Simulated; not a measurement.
# CrIr3: a trial structure relaxed, part 3 of 3

Aim: relax CrIr3 from this start, structure listed in a database for this formula (R-3m, No. 166), and see where it ends.

DFT PBE, scalar-relativistic, plane waves, PAW. The steps go on from the part before.

### 4 Changed: ecutwfc 350 eV, ecutrho_ratio 9, hubbard.sites [{species: Cr, l: d, u_eff: 8.0}], hubbard.double_counting amf

File input.yaml:

```yaml
crystal:
  lattice:
    - [1.3503845141, 0.7796448627, 8.7859659123]
    - [-1.3503845141, 0.7796448627, 8.7859659123]
    - [0.0, -1.5592897254, 8.7859659123]
  atoms:
    - { symbol: Cr, position: [0.0, 0.0, 0.0] }
    - { symbol: Ir, position: [0.7455061651, 0.7455061651, 0.7455061651] }
    - { symbol: Ir, position: [0.5, 0.5, 0.5] }
    - { symbol: Ir, position: [0.2544938349, 0.2544938349, 0.2544938349] }
basis:
  ecutwfc: "350 eV"
  ecutrho_ratio: 9
kpoints:
  mp_grid: { grid: [18, 18, 18] }
hamiltonian:
  xc: pbe
  hubbard: { sites: [{ species: Cr, l: d, u_eff: 8.0 }], double_counting: amf }
scf:
  occupations: { method: gaussian, width: 0.1 }
output:
  forces: true
  eigenvalues: true
  stress: true
```

Launch:

```
> dft run input.yaml --threads 4 --pin off --max-ram 10240MiB --backend cpu --events-out ev --progress --plain --runs-dir out
```

Standard output (excerpt; [...] marks lines left out):

```text
Warning: basis.ecutwfc = 350 eV is below the records' recommended 420 eV, and the density's cutoff is lower with it unless basis.ecutrho_ratio is high enough to keep the records' density cutoff: compare with a run at a higher cutoff
Warning: RAYON_NUM_THREADS=4 ignored (pool sized by the plan → 4); use --threads N
[...]
Cr: projections on atomic orbitals take those of the free atom [Ne] 3s2 3p6 3d5 4s1, of charge +0.00 (hamiltonian.pseudopotentials.projection_atoms); the dataset's partial waves leave at most 7.0e-7 of an orbital's norm unspanned inside its sphere
[...]
DFT+U double counting: amf (around mean field; hamiltonian.hubbard.double_counting)
--- Forces (eV/Å), atoms counted from 1 ---
  atom   1  Cr     0.00000000    -0.00000000     0.00000000
  atom   2  Ir    -0.00000000    -0.00000000     1.38864846
  atom   3  Ir     0.00000000    -0.00000000    -0.00000000
  atom   4  Ir     0.00000000     0.00000000    -1.38864846
[...]
--- Stress (GPa, compression-positive) ---
       15.027814       0.000000      -0.000000
        0.000000      15.027814       0.000000
       -0.000000       0.000000      10.029928
  P = ⅓ Tr σ = 13.3619 GPa (133.619 kbar)
--- Band table (eV; the first three rows and the last of 580) ---
[...]
Occupation matrices written to <dir>
```

It took 40 s on 4 threads of Intel Xeon Platinum 8488C (Sapphire Rapids), shared host; peak memory 1.6 GiB.

```tsv
run	ending	energy change	pressure (GPa)	gap (eV)	force (eV/Å)	cycles	time
step 3	converged	0	0.0	0.00	0.00	-	75 s
variant	converged	-361.2 meV/atom (U changed: no physical gain or loss)	13.4	0.00	1.39	20	40 s
```

Changing the cutoff, numerical grids and Hubbard U moves the energy by -361.2 meV/atom, and the pressure goes from 0.0 to 13.4 GPa and the largest force goes from 0.00 to 1.39 eV/Å. The U term adds an energy of its own, so the shift says nothing about which run is better. The log warns that the cutoff is under what these potentials recommend, so the shift holds truncation error.

### 5 Results

The summary covers parts 1 to 3. Changes of volume or cell count from the first structure of part 1.

Formation energies count from the elements, computed with the same settings in runs not shown here.

```
                          quantity                                                                        value
               cell (conventional)  a = 2.701 Å, b = 2.701 Å, c = 26.358 Å, α = 90.00°, β = 90.00°, γ = 120.00°
                       space group                                                               R-3m (No. 166)
                            volume                                                                13.88 Å³/atom
                   gap on the mesh                                                                 none (metal)
formation energy from the elements                                                               -0.066 eV/atom
```

The space group stayed R-3m, and from the first guess the volume went from 13.96 to 13.88 Å³/atom. With -0.07 eV/atom it lies under the elements, which doesn't yet make it stable against other compounds of them. Spin-orbit coupling is left out for Ir. A spin-polarised run here lost its starting moments, which speaks against magnetism, though one start doesn't rule it out.
